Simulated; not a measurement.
# CH2Cl2OSi: up Jacob's ladder to CCSD(T), part 2 of 2

Gaussian basis; functionals in def2-TZVPP, the program's frozen cores in correlated methods. The steps go on from the part before.

### 15 LC-ωPBE (range-separated)

File in.yaml:

```yaml
crystal:
  periodic: [false, false, false]
  atoms:
    - {symbol: Cl, position_ang: [-0.396667, -1.946301, 0.821731]}
    - {symbol: C, position_ang: [0.649045, -0.510839, 0.534922]}
    - {symbol: O, position_ang: [0.057238, 0.462704, -0.230492]}
    - {symbol: Si, position_ang: [-1.449678, 0.524264, -0.924546]}
    - {symbol: Cl, position_ang: [-1.231925, 2.405270, -1.805664]}
    - {symbol: H, position_ang: [0.891094, -0.116157, 1.521033]}
    - {symbol: H, position_ang: [1.542195, -0.886942, 0.037317]}
basis:
  gaussian: {orbitals: def2-TZVPP}
hamiltonian: {xc: {name: LC-wPBE}}
output: {orbitals: {seedname: orbitals}}
```

On the command line:

```console
$ dft run in.yaml --threads 2 --pin off --events-out ev --progress --plain --max-ram 4352MiB
```

Standard output, cut to the lines that bear on the results:

```text
Functional definition: LC-wPBE
  name "LC-wPBE"
  cite "Vydrov & Scuseria, J. Chem. Phys. 125, 234109 (2006) doi:10.1063/1.2409292"
  cite "Heyd & Scuseria, J. Chem. Phys. 120, 7274 (2004) doi:10.1063/1.1668634"
  cite "Ernzerhof & Perdew, J. Chem. Phys. 109, 3313 (1998) doi:10.1063/1.476928"
  cite "Perdew, Burke & Ernzerhof, Phys. Rev. Lett. 77, 3865 (1996) doi:10.1103/PhysRevLett.77.3865"
  parent pbe
[...]
1325 factors; their error is unknown
333 factors; integrals over basis functions are off by at most 4.6e-5 eV
[...]
mean field -36031.76395016 eV, -1324.1429019614 hartree, gradient 5.3e-5 eV, S^2 0.000000; 0 other end points of the search recorded, 0 dependent functions left out
reference -36031.76395016 eV, -1324.1429019617 hartree; 32, 32 occupied and 184, 184 virtual orbitals, 1325 factors
Total energy: -36031.76395016 eV, -1324.1429019617 hartree
```

Wall time 3.7 s (2 threads of Arm Neoverse V1, shared host).

With the free atoms at this level, -36006.256 eV in sum, the atomisation energy is 2461.1 kJ/mol. HOMO -9.95 eV, LUMO 0.05 eV.

### 16 ωB97X-V (range-separated)

Edit in.yaml of step 15 so:

```diff
@@ -12,3 +12,3 @@
   gaussian: {orbitals: def2-TZVPP}
-hamiltonian: {xc: {name: LC-wPBE}}
+hamiltonian: {xc: {name: wB97X-V}}
 output: {orbitals: {seedname: orbitals}}
```

Same command.

Standard output, cut to the lines that bear on the results:

```text
Functional definition: wB97X-V
  name "wB97X-V"
  cite "Mardirossian & Head-Gordon, Phys. Chem. Chem. Phys. 16, 9904 (2014) doi:10.1039/C3CP54374A"
  cite "Becke, J. Chem. Phys. 107, 8554 (1997) doi:10.1063/1.475007"
  cite "Vydrov & Van Voorhis, J. Chem. Phys. 133, 244103 (2010) doi:10.1063/1.3521275"
[...]
      + integral(e_c_pw_opposite_spin*poly(b97_u_opposite, cos0, cos1)) + vv10(b, c)
1360 factors; their error is unknown
240 factors; integrals over basis functions are off by at most 4.8e-5 eV
[...]
mean field -36037.26482936 eV, -1324.3450555436 hartree, gradient 4.9e-5 eV, S^2 0.000000; 0 other end points of the search recorded, 0 dependent functions left out
reference -36037.26482756 eV, -1324.3450554775 hartree; 32, 32 occupied and 184, 184 virtual orbitals, 1360 factors
Total energy: -36037.26482756 eV, -1324.3450554775 hartree
```

Wall time 12 s (2 threads of Arm Neoverse V1, shared host); peak memory 0.66 GiB.

Atomisation energy: 2501.8 kJ/mol (free atoms -36011.336 eV, run apart). HOMO -9.63 eV, LUMO -0.02 eV.

### 17 ωB97M-V (range-separated)

Edit in.yaml of step 16 so:

```diff
@@ -12,3 +12,3 @@
   gaussian: {orbitals: def2-TZVPP}
-hamiltonian: {xc: {name: wB97X-V}}
-output: {orbitals: {seedname: orbitals}}
+hamiltonian: {xc: {name: wB97M-V}}
+output: {forces: true, orbitals: {seedname: orbitals}}
```

Same command.

Standard output, cut to the lines that bear on the results:

```text
Functional definition: wB97M-V
  name "wB97M-V"
  cite "Mardirossian & Head-Gordon, J. Chem. Phys. 144, 214110 (2016) doi:10.1063/1.4952647"
  cite "Becke, J. Chem. Phys. 107, 8554 (1997) doi:10.1063/1.475007"
  cite "Vydrov & Van Voorhis, J. Chem. Phys. 133, 244103 (2010) doi:10.1063/1.3521275"
  # Of w^i u^j: cxij and so on, Table III.
[...]
  gx(w, u) = 1 - cx + cx01*u + cx10*w
  gss(w, u) = css00 + css04*u^4 + css10*w + css20*w^2 + css43*w^4*u^3
  gos(w, u) = cos00 + cos10*w + (cos20 + cos21*u)*w^2 + (cos60 + cos61*u)*w^6
[...]
      + integral(e_c_pw_mod_opposite_spin*gos(b97_w_opposite, b97_u_opposite)) + vv10(b, c)
1360 factors; their error is unknown
240 factors; integrals over basis functions are off by at most 4.8e-5 eV
[...]
mean field -36040.77908065 eV, -1324.4742018963 hartree, gradient 5.2e-5 eV, S^2 0.000000; 0 other end points of the search recorded, 0 dependent functions left out
[...]
reference -36040.77912411 eV, -1324.4742034937 hartree; 32, 32 occupied and 184, 184 virtual orbitals, 1360 factors
Total energy: -36040.77912411 eV, -1324.4742034937 hartree
Atom 0 at    -0.396667    -1.946301     0.821731 Å, force    -0.062365    -0.069746     0.008867 eV/Å
Atom 1 at     0.649045    -0.510839     0.534922 Å, force     0.334450    -0.138837     0.218969 eV/Å
Atom 2 at     0.057238     0.462704    -0.230492 Å, force    -0.087704     0.184305    -0.134370 eV/Å
Atom 3 at    -1.449678     0.524264    -0.924546 Å, force    -0.092037    -0.030072    -0.024764 eV/Å
Atom 4 at    -1.231925     2.405270    -1.805664 Å, force     0.010321     0.048943    -0.020875 eV/Å
Atom 5 at     0.891094    -0.116157     1.521033 Å, force    -0.013163    -0.042529    -0.110885 eV/Å
Atom 6 at     1.542195    -0.886942     0.037317 Å, force    -0.089502     0.047936     0.063059 eV/Å
Dipole moment:     0.254482    -0.169182     0.199475 e Å
```

Wall time 18 s (2 threads of Arm Neoverse V1, shared host); peak memory 0.75 GiB.

With the free atoms at this level, -36014.668 eV in sum, the atomisation energy is 2519.4 kJ/mol. HOMO -9.47 eV, LUMO -0.10 eV.

### 18 B2PLYP (double hybrid)

Edit in.yaml of step 17 so:

```diff
@@ -12,3 +12,2 @@
   gaussian: {orbitals: def2-TZVPP}
-hamiltonian: {xc: {name: wB97M-V}}
-output: {forces: true, orbitals: {seedname: orbitals}}
+hamiltonian: {xc: {name: B2PLYP}}
```

Same command.

Standard output, cut to the lines that bear on the results:

```text
Functional definition: B2PLYP
  name "B2PLYP"
  cite "Grimme, J. Chem. Phys. 124, 034108 (2006) doi:10.1063/1.2148954"
  cite "Becke, Phys. Rev. A 38, 3098 (1988) doi:10.1103/PhysRevA.38.3098"
  cite "Lee, Yang & Parr, Phys. Rev. B 37, 785 (1988) doi:10.1103/PhysRevB.37.785"
[...]
1301 factors; integrals over basis functions are off by at most 8.8e-4 eV
[...]
mean field -36022.92731577 eV, -1323.8181616375 hartree, gradient 9.8e-6 eV, S^2 0.000000; 0 other end points of the search recorded, 0 dependent functions left out
17 core orbitals not correlated: weight in the atoms' cores, before any rotation towards them, 1.000 or more for the frozen orbitals, at most 0.000 for the correlated occupied ones
reference -36022.92748295 eV, -1323.8181677811 hartree; 15, 15 occupied and 184, 184 virtual orbitals, 1301 factors
second order -29.15001058 eV of doubles, -0.00000000 eV of singles
Total energy: -36030.79798580 eV, -1324.1074034262 hartree
```

It took 7.5 s on 2 threads of Arm Neoverse V1, shared host; peak memory 0.51 GiB.

With the free atoms at this level, -36005.384 eV in sum, the atomisation energy is 2452.0 kJ/mol.

### 19 PBE-QIDH (double hybrid)

Edit in.yaml of step 18 so:

```diff
@@ -12,2 +12,2 @@
   gaussian: {orbitals: def2-TZVPP}
-hamiltonian: {xc: {name: B2PLYP}}
+hamiltonian: {xc: {name: PBE-QIDH}}
```

Launched as before.

Standard output, cut to the lines that bear on the results:

```text
Functional definition: PBE-QIDH
  name "PBE-QIDH"
  cite "Brémond, Sancho-García, Pérez-Jiménez & Adamo, J. Chem. Phys. 141, 031101 (2014) doi:10.1063/1.4890314"
  cite "Perdew, Burke & Ernzerhof, Phys. Rev. Lett. 77, 3865 (1996) doi:10.1103/PhysRevLett.77.3865"
[...]
1301 factors; integrals over basis functions are off by at most 8.8e-4 eV
[...]
mean field -36011.91942313 eV, -1323.4136290444 hartree, gradient 3.4e-6 eV, S^2 0.000000; 0 other end points of the search recorded, 0 dependent functions left out
17 core orbitals not correlated: weight in the atoms' cores, before any rotation towards them, 1.000 or more for the frozen orbitals, at most 0.000 for the correlated occupied ones
reference -36011.91943465 eV, -1323.4136294677 hartree; 15, 15 occupied and 184, 184 virtual orbitals, 1301 factors
second order -27.00164088 eV of doubles, -0.00000000 eV of singles
Total energy: -36020.91998161 eV, -1323.7443934676 hartree
```

Wall time 8 s (2 threads of Arm Neoverse V1, shared host); peak memory 0.51 GiB.

Atomisation energy: 2472.3 kJ/mol (free atoms -35995.296 eV, run apart).

### 20 Frontier levels by functional

Dipoles come from the runs that computed forces. Levels, from each run's orbital file:

| functional | HOMO (eV) | LUMO (eV) | gap (eV) | dipole (D) |
| --- | --- | --- | --- | --- |
| LDA (SPW92) | -6.39 | -3.07 | 3.32 |  |
| PBE-D4 | -6.26 | -2.89 | 3.37 | 1.76 |
| revPBE-D4 | -6.21 | -2.83 | 3.38 |  |
| BLYP-D4 | -6.13 | -2.74 | 3.39 |  |
| r2SCAN-D4 | -6.49 | -2.84 | 3.65 | 1.81 |
| B97M-V | -6.57 | -2.78 | 3.79 |  |
| PBE0-D4 | -7.39 | -2.12 | 5.27 |  |
| B3LYP-D4 | -7.19 | -2.28 | 4.91 | 1.76 |
| r2SCANh-D4 | -6.91 | -2.54 | 4.37 |  |
| r2SCAN0-D4 | -7.53 | -2.08 | 5.45 |  |
| HSE06-D4 | -6.99 | -2.49 | 4.50 |  |
| BHLYP-D4 | -8.40 | -1.20 | 7.20 |  |
| CAM-B3LYP-D4 | -8.67 | -1.01 | 7.66 |  |
| LC-ωPBE | -9.95 | 0.05 | 10.00 |  |
| ωB97X-V | -9.63 | -0.02 | 9.60 |  |
| ωB97M-V | -9.47 | -0.10 | 9.37 | 1.75 |

### 21 CCSD(T) in def2-SVP

Edit in.yaml of step 19 so:

```diff
@@ -11,3 +11,3 @@
 basis:
-  gaussian: {orbitals: def2-TZVPP}
-hamiltonian: {xc: {name: PBE-QIDH}}
+  gaussian: {orbitals: def2-SVP}
+correlation: {method: ccsd_t}
```

Launched as before.

Standard output, cut to the lines that bear on the results:

```text
Functional definition: HF
  name "HF"
  cite "Fock, Z. Phys. 61, 126 (1930) doi:10.1007/BF01340294"
  parent pbe
[...]
867 factors; integrals over basis functions are off by at most 1.2e-3 eV
[...]
mean field -35957.21178795 eV, -1321.4031605336 hartree, gradient 2.4e-6 eV, S^2 0.000000; 0 other end points of the search recorded, 0 dependent functions left out
17 core orbitals not correlated: weight in the atoms' cores, before any rotation towards them, 1.000 or more for the frozen orbitals, at most 0.000 for the correlated occupied ones
reference -35957.21178795 eV, -1321.4031605336 hartree; 15, 15 occupied and 60, 60 virtual orbitals, 867 factors
second order -17.98463826 eV of doubles, -0.00000000 eV of singles
cycle   1  -18.68230484 eV  change   -7.0e-1 eV  update   1.1e-1
[...]
cycle   9  -19.27400815 eV  change   -3.3e-5 eV  update   3.2e-5
perturbative correction -0.52461967 eV, -0.0192794173 hartree
Total energy: -35977.01041577 eV, -1322.1307466862 hartree
```

Run time: 4.1 s. Hardware: 2 threads of Arm Neoverse V1, shared host.

### 22 CCSD(T) in def2-TZVPP

Edit in.yaml of step 21 so:

```diff
@@ -11,3 +11,4 @@
 basis:
-  gaussian: {orbitals: def2-SVP}
+  gaussian: {orbitals: def2-TZVPP}
 correlation: {method: ccsd_t}
+output: {orbitals: {seedname: orbitals}}
```

Launched as before.

Standard output, cut to the lines that bear on the results:

```text
Functional definition: HF
  name "HF"
  cite "Fock, Z. Phys. 61, 126 (1930) doi:10.1007/BF01340294"
  parent pbe
[...]
1301 factors; integrals over basis functions are off by at most 8.8e-4 eV
[...]
mean field -35972.51988772 eV, -1321.9657228241 hartree, gradient 1.2e-6 eV, S^2 0.000000; 0 other end points of the search recorded, 0 dependent functions left out; unrestricted orbitals would lower it
17 core orbitals not correlated: weight in the atoms' cores, before any rotation towards them, 1.000 or more for the frozen orbitals, at most 0.000 for the correlated occupied ones
reference -35972.51988772 eV, -1321.9657228241 hartree; 15, 15 occupied and 184, 184 virtual orbitals, 1301 factors
second order -23.86443341 eV of doubles, -0.00000000 eV of singles
cycle   1  -24.42756172 eV  change   -5.6e-1 eV  update   1.1e-1
[...]
cycle  10  -25.15338168 eV  change    1.8e-5 eV  update   1.3e-5
perturbative correction -1.11130269 eV, -0.0408396204 hartree
Total energy: -35998.78457209 eV, -1322.9309321717 hartree
```

It took 2.1 min on 2 threads of Arm Neoverse V1, shared host; peak memory 3 GiB.

### 23 MP2 in def2-QZVPP

Edit in.yaml of step 22 so:

```diff
@@ -11,4 +11,3 @@
 basis:
-  gaussian: {orbitals: def2-TZVPP}
-correlation: {method: ccsd_t}
-output: {orbitals: {seedname: orbitals}}
+  gaussian: {orbitals: "def2-QZVPP.json"}
+correlation: {method: mp2}
```

The command is unchanged.

Standard output:

```text
Functional definition: HF
  name "HF"
  cite "Fock, Z. Phys. 61, 126 (1930) doi:10.1007/BF01340294"
  parent pbe
  exchange = exact_x
  correlation = 0
2308 factors; integrals over basis functions are off by at most 6.7e-4 eV
mean field evaluation 1: about -35970.7454 eV, gradient 3.5e1 eV
mean field evaluation 2: about -35970.9190 eV, gradient 3.5e1 eV
mean field evaluation 4: about -35973.5385 eV, gradient 3.7e0 eV
mean field evaluation 8: about -35973.6004 eV, gradient 3.6e-1 eV
mean field evaluation 16: about -35973.6014 eV, gradient 8.8e-7 eV
mean field -35973.60143426 eV, -1322.0054689262 hartree, gradient 8.8e-7 eV, S^2 0.000000; 0 other end points of the search recorded, 0 dependent functions left out; unrestricted orbitals would lower it
17 core orbitals not correlated: weight in the atoms' cores, before any rotation towards them, 1.000 or more for the frozen orbitals, at most 0.000 for the correlated occupied ones
reference -35973.60143426 eV, -1322.0054689262 hartree; 15, 15 occupied and 352, 352 virtual orbitals, 2308 factors
second order -25.98269028 eV of doubles, -0.00000000 eV of singles
Total energy: -35999.58412454 eV, -1322.9603151824 hartree
```

Run time: 27 s. Hardware: 2 threads of Arm Neoverse V1, shared host; peak memory 1.7 GiB.

Energy pieces by basis (eV):

| basis | HF | MP2 correlation | CCSD correlation | (T) | total |
| --- | --- | --- | --- | --- | --- |
| def2-SVP | -35957.2118 | -17.9846 | -19.2740 | -0.5246 | -35977.0104 |
| def2-TZVPP | -35972.5199 | -23.8644 | -25.1534 | -1.1113 | -35998.7846 |
| def2-QZVPP | -35973.6014 | -25.9827 |  |  | -35999.5841 (MP2) |

The report of the def2-TZVPP run gives T1 = 0.0133.

### 24 The basis-set limit

No new run: Hartree-Fock is extrapolated as exp(−7.88√X) and correlation as X^−2.97, with X = 3 and 4; only MP2 was run in the larger set, so CCSD(T) minus MP2 is added from the smaller one.

| level | energy at the limit (eV) |
| --- | --- |
| HF | -35973.7504 |
| MP2 | -36001.3022 |
| CCSD | -36002.5911 |
| CCSD(T) | -36003.7024 |

### 25 RPA on PBE orbitals

Edit in.yaml of step 23 so:

```diff
@@ -11,3 +11,4 @@
 basis:
-  gaussian: {orbitals: "def2-QZVPP.json"}
-correlation: {method: mp2}
+  gaussian: {orbitals: def2-TZVPP}
+hamiltonian: {xc: pbe}
+correlation: {method: rpa}
```

The command is unchanged.

Standard output, cut to the lines that bear on the results:

```text
Functional definition: PBE
  name "PBE"
  cite "Perdew, Burke & Ernzerhof, Phys. Rev. Lett. 77, 3865 (1996) doi:10.1103/PhysRevLett.77.3865"
  parent pbe
[...]
1301 factors; integrals over basis functions are off by at most 8.8e-4 eV
[...]
mean field -36025.64686959 eV, -1323.9181033970 hartree, gradient 4.0e-6 eV, S^2 0.000000; 0 other end points of the search recorded, 0 dependent functions left out
17 core orbitals not correlated: weight in the atoms' cores, before any rotation towards them, 1.000 or more for the frozen orbitals, at most 0.000 for the correlated occupied ones
reference -35970.73345571 eV, -1321.9000726584 hartree; 15, 15 occupied and 184, 184 virtual orbitals, 1301 factors
Total energy: -36009.49920240 eV, -1323.3246875731 hartree
```

Run time: 6.5 s. Hardware: 2 threads of Arm Neoverse V1, shared host.

RPA correlation: -38.766 eV. No RPA run of the hydrogen atom was made, so RPA has no atomisation energy below.

### 26 All levels against the reference

Free atoms (2 Cl, 1 C, 1 O, 1 Si, 2 H) were run apart at each level; the atomisation energy is their sum less the molecule, without zero-point or spin-orbit terms.

Differences are taken before rounding.

| method | rung | atoms, summed (eV) | atomisation energy (kJ/mol) | from CCSD(T)/CBS (kJ/mol) | time |
| --- | --- | --- | --- | --- | --- |
| LDA (SPW92) | LDA | -35876.453 | 2937.4 | +442.9 | 1.8 s |
| PBE-D4 | GGA | -35999.157 | 2575.8 | +81.4 | 3.4 s |
| revPBE-D4 | GGA | -36010.809 | 2497.4 | +3.0 | 2.8 s |
| BLYP-D4 | GGA | -36017.125 | 2494.7 | +0.2 | 2.8 s |
| r2SCAN-D4 | meta-GGA | -36013.359 | 2505.7 | +11.2 | 7.5 s |
| B97M-V | meta-GGA | -36008.134 | 2513.1 | +18.6 | 14 s |
| PBE0-D4 | hybrid | -36002.579 | 2500.3 | +5.8 | 4.7 s |
| B3LYP-D4 | hybrid | -36019.335 | 2476.9 | -17.5 | 7 s |
| r2SCANh-D4 | hybrid | -36013.310 | 2479.3 | -15.1 | 8 s |
| r2SCAN0-D4 | hybrid | -36013.253 | 2441.9 | -52.5 | 8.5 s |
| HSE06-D4 | hybrid | -36001.805 | 2503.0 | +8.6 | 4.9 s |
| BHLYP-D4 | hybrid | -36017.295 | 2374.6 | -119.9 | 4.6 s |
| CAM-B3LYP-D4 | range-separated | -36017.457 | 2484.9 | -9.6 | 5.5 s |
| LC-ωPBE | range-separated | -36006.256 | 2461.1 | -33.3 | 3.7 s |
| ωB97X-V | range-separated | -36011.336 | 2501.8 | +7.4 | 12 s |
| ωB97M-V | range-separated | -36014.668 | 2519.4 | +24.9 | 18 s |
| B2PLYP | double hybrid | -36005.384 | 2452.0 | -42.4 | 7.5 s |
| PBE-QIDH | double hybrid | -35995.296 | 2472.3 | -22.1 | 8 s |
| HF/def2-TZVPP | wavefunction | -35954.738 | 1715.6 | -778.8 |  |
| MP2/def2-TZVPP | wavefunction | -35970.541 | 2493.5 | -0.9 |  |
| CCSD/def2-TZVPP | wavefunction | -35973.330 | 2348.8 | -145.7 |  |
| CCSD(T)/def2-SVP | wavefunction | -35953.288 | 2288.8 | -205.6 | 4.1 s |
| CCSD(T)/def2-TZVPP | wavefunction | -35973.844 | 2406.4 | -88.0 | 2.1 min |
| MP2/CBS | wavefunction | -35974.546 | 2581.6 | +87.1 |  |
| CCSD(T)/CBS | wavefunction | -35977.850 | 2494.4 | 0 | 2.6 min |

Among the levels timed on like hardware and quicker than the yardstick, those that no quicker one beats, quickest first: LDA (SPW92) (1.8 s, +442.9 kJ/mol); BLYP-D4 (2.8 s, +0.2 kJ/mol).

LDA (SPW92), LC-ωPBE, B2PLYP, PBE-QIDH carry no dispersion term (for B3LYP, D4 adds 32.7 kJ/mol).

Times are those of the molecule's run; HF, MP2 and CCSD come out of the CCSD(T) runs, and the limit's time is the sum of the runs that it needs.

### 27 Outcome

The summary covers parts 1 to 2.

| quantity | value |
| --- | --- |
| atomisation energy, CCSD(T)/CBS | 2494.4 kJ/mol |
| functionals within 12.5 kJ/mol (0.5 %) | revPBE-D4, BLYP-D4, r2SCAN-D4, PBE0-D4, HSE06-D4, CAM-B3LYP-D4, ωB97X-V |
| farthest beyond LDA | BHLYP-D4 (-119.9 kJ/mol) |
| mean size of error, GGA | 28.2 kJ/mol |
| mean size of error, meta-GGA | 14.9 kJ/mol |
| mean size of error, hybrid | 36.6 kJ/mol |
| mean size of error, range-separated | 18.8 kJ/mol |
| mean size of error, double hybrid | 32.2 kJ/mol |
| gap, smallest and largest | 3.32 eV (LDA (SPW92)), 10.00 eV (LC-ωPBE) |
| T1 diagnostic | 0.0133 |
| triples share of the correlation energy | 4.2 % |

What this shows: The LDA atomisation energy is off by 442.9 kJ/mol (18 %): it overbinds. PBE-D4 is off by +81.4 kJ/mol. Double hybrids carry the basis error of their MP2 part in triple zeta, and no dispersion term here, so their miss is partly the set-up's. Taken by rung, meta-GGA functionals do best (14.9 kJ/mol on average) and hybrid ones worst beyond LDA (36.6 kJ/mol). The gap between the best rungs is small, so their order is not settled. The mean of the hybrids holds BHLYP, with half exact exchange. The reference freezes the cores and leaves out relativity and excitations past (T), so misses under about 12.5 kJ/mol can't be ranked. Hartree-Fock recovers 69 % of the binding; the rest is correlation. CCSD(T) in def2-SVP is off by -205.6 kJ/mol, more than most functionals: a good method in a small basis is no reference. Orbital gaps span 3.3 to 10.0 eV; exact exchange widens them. The restricted reference is unstable towards a spin-broken one.

BLYP-D4 reaches 0.2 kJ/mol from the reference in 2.8 s, where CCSD(T)/CBS took 2.6 min; the quickest level in the cost chart, LDA (SPW92), takes 1.8 s and misses by 442.9 kJ/mol.
